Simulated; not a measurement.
# K4Sn3P4: what a guessed cell relaxes into, part 3 of 4

The task: take a trial cell of K4Sn3P4 to zero force and stress.

DFT PBE, scalar-relativistic, plane waves, PAW. Earlier steps stand in the parts before.

**4. Relaxation on the finer mesh**

The end of the coarse run is made exact in the group found at a tolerance of 0.06 Å and reduced to its primitive cell.

Contents of input.yaml:

```yaml
crystal:
  lattice:
    - [6.8872418165, 0.0, 0.0]
    - [0.0, 6.8872418165, 0.0]
    - [0.0, 0.0, 6.8872418165]
  atoms:
    - { symbol: K, position: [0.3109928724, 0.3109928724, 0.3109928724] }
    - { symbol: K, position: [0.3109928724, 0.6890071276, 0.6890071276] }
    - { symbol: K, position: [0.6890071276, 0.3109928724, 0.6890071276] }
    - { symbol: K, position: [0.6890071276, 0.6890071276, 0.3109928724] }
    - { symbol: Sn, position: [0.0, 0.0, 0.5] }
    - { symbol: Sn, position: [0.5, 0.0, 0.0] }
    - { symbol: Sn, position: [0.0, 0.5, 0.0] }
    - { symbol: P, position: [0.2244352221, 0.2244352221, 0.7755647779] }
    - { symbol: P, position: [0.7755647779, 0.7755647779, 0.7755647779] }
    - { symbol: P, position: [0.2244352221, 0.7755647779, 0.2244352221] }
    - { symbol: P, position: [0.7755647779, 0.2244352221, 0.2244352221] }
basis:
  ecutwfc: 420
kpoints:
  mp_grid: { grid: [6, 6, 6] }
hamiltonian:
  xc: pbe
scf:
  occupations: { method: gaussian, width: 0.1 }
output:
  forces: true
  stress: true
  eigenvalues: true
  write_density: true
  write_potential: true
  elf: true
  volumetric_format: npy
relax:
  adjacent_minimum: "off"
  f_tol: 0.01
  max_steps: 80
  cell: { stress_tol: 0.05 }
```

Command:

```sh
$ dft run input.yaml --threads 1 --pin off --max-ram 2560MiB --backend cpu --events-out ev --progress --plain --runs-dir out
```

The program printed:

```text
Warning: RAYON_NUM_THREADS=1 ignored (pool sized by the plan → 1); use --threads N
Engine: dft, aarch64-unknown-linux-gnu
Pseudopotentials: kind: paw
Pseudopotential: K, paw, valence charge 9, recommended cutoff 420 eV (normal), K.paw
Pseudopotential: Sn, paw, valence charge 14, recommended cutoff 420 eV (normal), Sn.paw
Pseudopotential: P, paw, valence charge 5, recommended cutoff 420 eV (normal), P.paw
Functional definition: PBE
  parameter kappa = 0.804
  parameter beta = 0.06672455060314922
  exchange = pbe_x(kappa = kappa, mu = beta*pi^2/3)
  correlation = pbe_c(beta = beta)
Crystal: 11 atoms, lattice volume = 326.690 Å³
Basis set: ecut = 420 eV, 6403 PW (Γ), exchange–correlation on 96×96×96 points (8 copies of the dense FFT grid, shifted against one another)
Bands: 60, of which v1, the nominal top of the filled ones, is band 49 counted from 1 (48 counted from 0)
Symmetry: 24 space group operations
Space group: P-43m (ITA 215), of the structure as read, at distance tolerance 6.9e-5 Å
k-points: 20 of 216 (time reversal used)
Non-local potential: K, projectors of the file, l = 0: 3, l = 1: 2, l = 2: 2
Non-local potential: Sn, projectors of the file, l = 0: 2, l = 1: 2, l = 2: 2, l = 3: 2
Non-local potential: P, projectors of the file, l = 0: 2, l = 1: 2, l = 2: 2
PAW form: soft (Blöchl's): semilocal exchange-correlation on the pseudo side does not see the compensation charge
PAW one-centre angular grid: K, 110 points (default); XC on 64 Gauss nodes
PAW one-centre angular grid: Sn, 590 points (default); XC on 64 Gauss nodes
PAW one-centre angular grid: P, 110 points (default); XC on 64 Gauss nodes
Initial density: superposition of atomic densities (neutral atoms: chi_scale 0, normalization atom), corrected by the library's trained network
Initial wavefunctions: pseudopotential atomic-orbital guess
Functional: x = pbe(κ = 0.804, μ = 0.2195149727645171), c = pbe(β = 0.06672455060314922)
SCF iter   1: F=—  HF=-27246.608477 eV  |F-HF|=—  |Δ(HF+E_count)|=         —  Δρ=2.08e-3  dr2=3.79e-2  ethr=1.77e-3  ⟨swp⟩=10.0  Hψ=5383  notcnv=0  defer=4
preconditioner: auto → LDOS  [metal: Δε(μ)=0.027 eV  Ē_g=10.530 eV  σ=0.100 eV  W_gap=0.15  n_scr=56 (ndim 8)  ℏωp=15.9 eV  f_vac=0.034  D(μ)=6.82/eV (n_scr^D=32)  β→1.0]
SCF iter   2: F=—  HF=-27246.600707 eV  |F-HF|=—  |Δ(HF+E_count)|=   7.77e-3  Δρ=9.97e-4  dr2=5.27e-3  ethr=3.86e-5  ⟨swp⟩=2.6  Hψ=2078  notcnv=0  defer=22
SCF iter   3: F=—  HF=-27246.600311 eV  |F-HF|=—  |Δ(HF+E_count)|=   3.96e-4  Δρ=5.32e-4  dr2=1.87e-3  ethr=5.38e-6  ⟨swp⟩=3.3  Hψ=2319  notcnv=0  defer=22
SCF iter   4: F=—  HF=-27246.599886 eV  |F-HF|=—  |Δ(HF+E_count)|=   4.25e-4  Δρ=1.45e-4  dr2=1.74e-4  ethr=1.91e-6  ⟨swp⟩=2.0  Hψ=1719  notcnv=0  defer=22
SCF iter   5: F=—  HF=-27246.599858 eV  |F-HF|=—  |Δ(HF+E_count)|=   2.81e-5  Δρ=4.33e-5  dr2=1.37e-5  ethr=1.78e-7  ⟨swp⟩=2.5  Hψ=1876  notcnv=0  defer=22
SCF iter   6: F=—  HF=-27246.599858 eV  |F-HF|=—  |Δ(HF+E_count)|=   4.64e-8  Δρ=8.24e-6  dr2=1.60e-7  ethr=1.40e-8  ⟨swp⟩=2.0  Hψ=1733  notcnv=0  defer=22
SCF iter   7: F=-27246.599858 eV  HF=-27246.599858 eV  |F-HF|=1.45e-8  |Δ(HF+E_count)|=   2.04e-7  Δρ=1.97e-6  dr2=1.48e-8  ethr=1.02e-10  ⟨swp⟩=18.4  Hψ=9781  notcnv=0
SCF 1 converged in 7 iterations: F = -27246.599858 eV  dr2 = 1.48e-8
relax step   1: F+E_penalty+E_count = -27246.59985845 eV  Δ(F+E_penalty+E_count) = +0.000e0 eV  max|allowed force component| = 1.152e-2 eV/Å  Δτ_max = 0.0000 Å  P = -0.058 GPa  Ω = 326.690 Å³  (7 SCF iters, dr2 threshold 1.00e-7 eV, accepted)
Crystal: 11 atoms, lattice volume = 326.199 Å³
Initial density: handed on by an earlier stage of this run
Initial wavefunctions: those handed on with the density
iter 1 solved again at ethr=4.67e-7 eV; its pass at ethr=3.10e-3 eV (dr2=4.58e-4 eV) is discarded
SCF iter   1: F=—  HF=-27246.600533 eV  |F-HF|=—  |Δ(HF+E_count)|=         —  Δρ=3.49e-4  dr2=4.90e-4  ethr=4.67e-7  ⟨swp⟩=3.1  Hψ=5012  notcnv=0
preconditioner: auto → LDOS  [metal: Δε(μ)=0.019 eV  Ē_g=10.505 eV  σ=0.100 eV  W_gap=0.11  n_scr=56 (ndim 8)  ℏωp=15.9 eV  f_vac=0.033  D(μ)=7.00/eV (n_scr^D=32)  β→1.0]
SCF iter   2: F=—  HF=-27246.600531 eV  |F-HF|=—  |Δ(HF+E_count)|=   2.02e-6  Δρ=2.91e-4  dr2=4.71e-4  ethr=4.67e-7  ⟨swp⟩=2.0  Hψ=1962  notcnv=0
SCF iter   3: F=—  HF=-27246.600401 eV  |F-HF|=—  |Δ(HF+E_count)|=   1.30e-4  Δρ=2.98e-5  dr2=2.99e-6  ethr=4.67e-7  ⟨swp⟩=2.0  Hψ=1811  notcnv=0
SCF iter   4: F=—  HF=-27246.600391 eV  |F-HF|=—  |Δ(HF+E_count)|=   9.85e-6  Δρ=6.35e-6  dr2=1.10e-7  ethr=3.05e-9  ⟨swp⟩=2.1  Hψ=2198  notcnv=0
SCF iter   5: F=—  HF=-27246.600391 eV  |F-HF|=—  |Δ(HF+E_count)|=   3.16e-8  Δρ=1.71e-6  dr2=9.01e-9  ethr=8.56e-12  ⟨swp⟩=13.1  Hψ=8685  notcnv=0
SCF iter   6: F=-27246.600391 eV  HF=-27246.600391 eV  |F-HF|=5.97e-10  |Δ(HF+E_count)|=   8.77e-9  Δρ=3.33e-7  dr2=2.88e-10  ethr=8.56e-12  ⟨swp⟩=8.8  Hψ=6528  notcnv=0
SCF 2 converged in 6 iterations: F = -27246.600391 eV  dr2 = 2.88e-10
relax step   2: F+E_penalty+E_count = -27246.60039093 eV  Δ(F+E_penalty+E_count) = -5.325e-4 eV  max|allowed force component| = 7.094e-3 eV/Å  Δτ_max = 0.0090 Å  P = -0.000 GPa  Ω = 326.199 Å³  energy of the carried Pulay correction = +4.205e-5 eV  (6 SCF iters, dr2 threshold 8.39e-9 eV, accepted)
Initial wavefunctions: pseudopotential atomic-orbital guess (no wavefunctions were taken with the density)
iter 1 solved again at ethr=2.27e-7 eV; its pass at ethr=3.10e-3 eV (dr2=2.22e-4 eV) is discarded
SCF iter   1: F=—  HF=-27246.600354 eV  |F-HF|=—  |Δ(HF+E_count)|=         —  Δρ=1.21e-6  dr2=1.63e-9  ethr=2.27e-7  ⟨swp⟩=4.0  Hψ=8570  notcnv=0
eigensolver tolerance schedule: the retry pair's looser diagonalisation over-reported the residual by 136509.73 of it (diagonalisation noise at an unbounded share of the residual, at the tolerance the schedule requests for it); recorded, not acted on — ethr = c·dr2/N_el stays at c = 1.0e-1
preconditioner: auto → LDOS  [metal: Δε(μ)=0.018 eV  Ē_g=10.504 eV  σ=0.100 eV  W_gap=0.10  n_scr=56 (ndim 8)  ℏωp=15.9 eV  f_vac=0.033  D(μ)=7.00/eV (n_scr^D=32)  β→1.0]
SCF iter   2: F=—  HF=-27246.600360 eV  |F-HF|=—  |Δ(HF+E_count)|=   6.83e-6  Δρ=9.60e-7  dr2=1.33e-9  ethr=1.66e-12  ⟨swp⟩=5.0  Hψ=3774  notcnv=0
SCF iter   3: F=—  HF=-27246.600360 eV  |F-HF|=—  |Δ(HF+E_count)|=   1.67e-9  Δρ=4.50e-7  dr2=2.47e-10  ethr=1.36e-12  ⟨swp⟩=3.0  Hψ=2226  notcnv=0
SCF iter   4: F=-27246.600360 eV  HF=-27246.600360 eV  |F-HF|=1.46e-11  |Δ(HF+E_count)|=  6.08e-10  Δρ=1.23e-7  dr2=3.74e-11  ethr=1.00e-12  ⟨swp⟩=12.1  Hψ=6841  notcnv=0
SCF 3 converged in 4 iterations: F = -27246.600360 eV  dr2 = 3.74e-11
relax step   3: F+E_penalty+E_count = -27246.60036042 eV  Δ(F+E_penalty+E_count) = +3.050e-5 eV  max|allowed force component| = 7.093e-3 eV/Å  Δτ_max = 0.0000 Å  P = -0.000 GPa  Ω = 326.199 Å³  stress off target by 2.16e-4 GPa  SCF on the basis re-selected at this cell (its energy is not comparable with the rows above)  (4 SCF iters)
basis re-selected at this cell: Δ(F+E_penalty+E_count) = +3.050e-5 eV, ΔP = -0.000 GPa vs the last step (what re-selecting the basis moved, of the pressure what is left beyond the Pulay correction that the steps carried, after the strain that the cell walked since its last selection, with what the two solves' SCF thresholds leave and, on support functions, any second-order correction that the steps lacked; it is no measure of the basis error at this ecutwfc). This SCF's stress stands 2.16e-4 GPa from its target on what of the cell is left free (relax.cell.stress_tol is 5.00e-2 GPa) and its largest allowed force component is 7.09e-3 eV/Å (relax.f_tol is 1.00e-2 eV/Å): within both
SCF converged after 4 iterations
Free energy (F): -27246.600360 eV
Harris-Foulkes:  -27246.600360 eV  (|F-HF|=1.46e-11)
Internal energy: -27246.565355 eV  (E = F + TS)
E sigma→0 (E₀):  -27246.582858 eV
Entropy (-TS):   -0.035006 eV (-3.182 meV/atom)
Fermi energy:    6.125079 eV
--- Per-component energies (eV) ---
  E_band       = -805.126653
  E_kinetic    = 1846.820864
  E_local      = -6183.874629  (includes V_loc(G=0)·N_el)
  E_nonlocal   = 88.847564
  E_hartree    = 2916.737716
  E_xc         = -1930.504877
  E_vxc        = -1185.190300  (∫ρ·V_xc dr)
  E_paw        = -17809.650330  (= ΣΔE_a)
  E_vpaw       = -1205.205684  (= ΣTr[D̂ρ^β])
  E_aug_tail   = -0.000001  (compensation charges beyond the density's cutoff)
  E_ewald      = -6174.941662
  E_smearing   = -0.035006  (= −TS)
  E_closure    = -0.000000  (closes the sum)
  Σ components = -27246.600360   (vs F -27246.600360, Δ=0.00e0)
--- Forces (eV/Å), atoms counted from 1 ---
  atom   1  K     -0.00268692    -0.00268692    -0.00268692
  atom   2  K     -0.00268692     0.00268692     0.00268692
  atom   3  K      0.00268692    -0.00268692     0.00268692
  atom   4  K      0.00268692     0.00268692    -0.00268692
  atom   5  Sn     0.00000000    -0.00000000     0.00000000
  atom   6  Sn     0.00000000    -0.00000000     0.00000000
  atom   7  Sn    -0.00000000    -0.00000000     0.00000000
  atom   8  P     -0.00709273    -0.00709273     0.00709273
  atom   9  P      0.00709273     0.00709273     0.00709273
  atom  10  P     -0.00709273     0.00709273    -0.00709273
  atom  11  P      0.00709273    -0.00709273    -0.00709273
  max |Σ_I F_I| component: 9.37e-17 eV/Å
--- Stress (GPa, compression-positive) ---
       -0.000216      -0.000000       0.000000
       -0.000000      -0.000216       0.000000
        0.000000       0.000000      -0.000216
  P = ⅓ Tr σ = -0.0002 GPa (-0.002 kbar)
--- Band table (eV; the first three rows and the last of 20) ---
  k-point 0: bands = ["-24.7842", "-24.7536", "-24.7536", "-24.7536", "-15.6301", "-15.6301", "-15.6301", "-15.6120", "-15.6120", "-15.6091", "-15.6017", "-15.6017", "-15.6017", "-15.5941", "-15.5941", "-15.5941", "-15.5733", "-15.5712", "-15.5712", "-8.5572", "-8.3812", "-8.3812", "-8.3812", "-8.3805", "-8.3805", "-8.2530", "-8.2530", "-8.2530", "-8.2374", "-8.2374", "-8.2374", "-4.5101", "-3.2241", "-3.2241", "-3.2241", "-1.3299", "-1.3299", "1.4640", "3.2087", "3.2087", "3.2087", "3.6413", "3.6413", "3.6413", "4.3356", "5.3780", "5.3780", "5.3780", "6.1298", "6.1298", "6.2406", "6.2406", "6.2406", "8.3784", "8.4845", "8.4845", "8.4845", "10.0793", "10.0793", "10.0793"]
  k-point 1: bands = ["-24.7840", "-24.7538", "-24.7536", "-24.7536", "-15.6301", "-15.6301", "-15.6301", "-15.6120", "-15.6118", "-15.6092", "-15.6017", "-15.6012", "-15.6012", "-15.5945", "-15.5945", "-15.5941", "-15.5732", "-15.5713", "-15.5712", "-8.5545", "-8.3883", "-8.3868", "-8.3868", "-8.3756", "-8.3706", "-8.2580", "-8.2508", "-8.2508", "-8.2477", "-8.2352", "-8.2352", "-4.4486", "-3.3459", "-3.2132", "-3.2132", "-1.3300", "-1.1527", "1.2232", "3.1608", "3.1608", "3.1678", "3.6030", "3.6030", "3.6428", "4.5351", "5.3162", "5.3162", "5.3236", "6.0734", "6.3106", "6.3293", "6.4657", "6.4657", "8.2842", "8.5165", "8.6485", "8.6485", "9.6766", "9.7093", "9.7093"]
  k-point 2: bands = ["-24.7836", "-24.7542", "-24.7536", "-24.7536", "-15.6301", "-15.6301", "-15.6301", "-15.6119", "-15.6114", "-15.6097", "-15.6017", "-15.6000", "-15.6000", "-15.5957", "-15.5957", "-15.5941", "-15.5729", "-15.5716", "-15.5712", "-8.5489", "-8.3972", "-8.3972", "-8.3925", "-8.3644", "-8.3589", "-8.2704", "-8.2694", "-8.2475", "-8.2475", "-8.2308", "-8.2308", "-4.2832", "-3.6099", "-3.1912", "-3.1912", "-1.3303", "-0.7294", "0.6915", "3.0429", "3.0429", "3.0928", "3.5776", "3.5776", "3.6824", "4.7374", "5.1811", "5.1811", "5.3436", "6.1511", "6.3831", "6.7503", "7.0380", "7.0380", "7.8535", "8.7343", "8.8224", "8.8224", "9.0233", "9.1522", "9.1522"]
  k-point 19: bands = ["-24.7821", "-24.7542", "-24.7542", "-24.7542", "-15.6302", "-15.6299", "-15.6299", "-15.6113", "-15.6113", "-15.6113", "-15.5990", "-15.5990", "-15.5990", "-15.5965", "-15.5965", "-15.5965", "-15.5718", "-15.5718", "-15.5718", "-8.5563", "-8.4564", "-8.4564", "-8.4564", "-8.3118", "-8.3118", "-8.2485", "-8.2485", "-8.2485", "-8.2365", "-8.2365", "-8.2365", "-3.6062", "-3.6062", "-3.6062", "-3.3295", "-0.6648", "-0.6648", "-0.6648", "3.2704", "3.5887", "3.5887", "3.8762", "3.8762", "3.8762", "4.3314", "4.3314", "4.3314", "5.3208", "5.3208", "5.3208", "7.5326", "7.5326", "7.5326", "9.0106", "9.1070", "9.1070", "9.4493", "9.4493", "9.4493", "10.0189"]
--- Relaxed structure (2 steps of the walk, 2 accepted, 1 SCFs on fresh bases) ---
  F+E_penalty+E_count = -27246.60036042 eV   max|allowed force component| = 7.093e-3 eV/Å   (the final SCF, on the basis selected at the relaxed cell)
  cell:  # Å, volume = 326.1990 Å³
    - [6.88378898048777, -4.012354050806741e-36, 6.419766481290786e-35]
    - [2.8086478355647186e-35, 6.88378898048777, 1.925929944387236e-34]
    - [6.419766481290786e-35, 2.246918268451775e-34, 6.88378898048777]
  atoms:
    - { symbol: K, position: [0.31049377519751953, 0.31049377519751953, 0.31049377519751953] }
    - { symbol: K, position: [0.31049377519751953, 0.6895062248024804, 0.6895062248024804] }
    - { symbol: K, position: [0.6895062248024804, 0.31049377519751953, 0.6895062248024804] }
    - { symbol: K, position: [0.6895062248024804, 0.6895062248024804, 0.31049377519751953] }
    - { symbol: Sn, position: [3.4346579889622617e-20, 1.1448859963207382e-20, 0.49999999999999994] }
    - { symbol: Sn, position: [0.49999999999999994, 1.144885996320743e-20, -1.144885996320741e-20] }
    - { symbol: Sn, position: [3.4346579889622575e-20, 0.49999999999999994, -1.1448859963207448e-20] }
    - { symbol: P, position: [0.2251879106050492, 0.2251879106050492, 0.7748120893949506] }
    - { symbol: P, position: [0.7748120893949506, 0.7748120893949506, 0.7748120893949506] }
    - { symbol: P, position: [0.2251879106050492, 0.7748120893949506, 0.2251879106050492] }
    - { symbol: P, position: [0.7748120893949506, 0.2251879106050492, 0.2251879106050492] }
```

Run time: 1.9 min. Hardware: 1 thread of Arm Neoverse V2, shared host; peak memory 0.63 GiB.

Relaxation path:

| step | energy from step 1 (eV/cell) | largest force component (eV/Å) | pressure (GPa) | volume (Å³) |
| --- | --- | --- | --- | --- |
| 1 | 0.0000 | 0.0115 | -0.06 | 326.69 |
| 2 | -0.0005 | 0.0071 | 0.00 | 326.20 |
| 3 | -0.0005 | 0.0071 | 0.00 | 326.20 |

Step 1 is the start. Step 3 repeats the geometry before it on a plane-wave basis chosen anew for that cell, so its energy need not be comparable with the rows above.

|  | before | after | change |
| --- | --- | --- | --- |
| a (Å) | 6.887 | 6.884 | -0.1 % |
| b (Å) | 6.887 | 6.884 | -0.1 % |
| c (Å) | 6.887 | 6.884 | -0.1 % |
| volume (Å³/atom) | 29.70 | 29.65 | -0.2 % |
| shortest distance (Å) | 2.895 | 2.896 | 0.0 % |
| space group (0.01 Å) | P-43m | P-43m | same |

Forces and stress were held to the start's 24 operations: a distortion of lower symmetry was not tested.

Density in a lattice plane of the grid's cell (edges 6.88 and 6.88 Å, at 0.000 of the third edge), which holds Sn.

Ten even steps from ' ' (0.01 e/Å³) to '@' (15.79 e/Å³):
```
                    ..==++==..                  
                      ......                    
                                                
                                                
                                                
                                                
                                                
....                                          ..
**==..                                      ..==
@@**::                                      ::**
**==..                                      ..==
....                                          ..
                                                
                                                
                                                
                                                
                                                
                      ......                    
                    ..==++==..                  
                    ::##@@##::                  
```
Columns run along the first of these edges and rows up along the second, over one cell in 24 and 20 even steps from the bottom left corner. Atoms in the plane (fractional): Sn at (0.00, 0.50), Sn at (0.50, 1.00).

ELF in the same plane.

Values, 12 rows by 12 columns:
```
0.02 0.06 0.17 0.23 0.31 0.30 0.14 0.30 0.31 0.23 0.17 0.06
0.05 0.17 0.44 0.41 0.35 0.37 0.36 0.37 0.35 0.41 0.44 0.17
0.15 0.23 0.41 0.42 0.27 0.25 0.29 0.25 0.27 0.42 0.41 0.23
0.30 0.31 0.35 0.27 0.16 0.09 0.08 0.09 0.16 0.27 0.35 0.31
0.14 0.30 0.37 0.25 0.09 0.04 0.02 0.04 0.09 0.25 0.37 0.30
0.00 0.14 0.36 0.29 0.08 0.02 0.02 0.02 0.08 0.29 0.36 0.14
0.14 0.30 0.37 0.25 0.09 0.04 0.02 0.04 0.09 0.25 0.37 0.30
0.30 0.31 0.35 0.27 0.16 0.09 0.08 0.09 0.16 0.27 0.35 0.31
0.15 0.23 0.41 0.42 0.27 0.25 0.29 0.25 0.27 0.42 0.41 0.23
0.05 0.17 0.44 0.41 0.35 0.37 0.36 0.37 0.35 0.41 0.44 0.17
0.02 0.06 0.17 0.23 0.31 0.30 0.14 0.30 0.31 0.23 0.17 0.06
0.01 0.02 0.05 0.15 0.30 0.14 0.00 0.14 0.30 0.15 0.05 0.02
```
Columns run along the first of these edges and rows up along the second, over one cell in 12 and 12 even steps from the bottom left corner. Atoms in the plane (fractional): Sn at (0.00, 0.50), Sn at (0.50, 1.00).

Both are smooth fields of the valence electrons: close to the nuclei they are not physical.

The highest ELF values outside the cores: 0.94 beside P, off the lines to its neighbours, 1.0 Å from P.

[end of part 3 of 4]
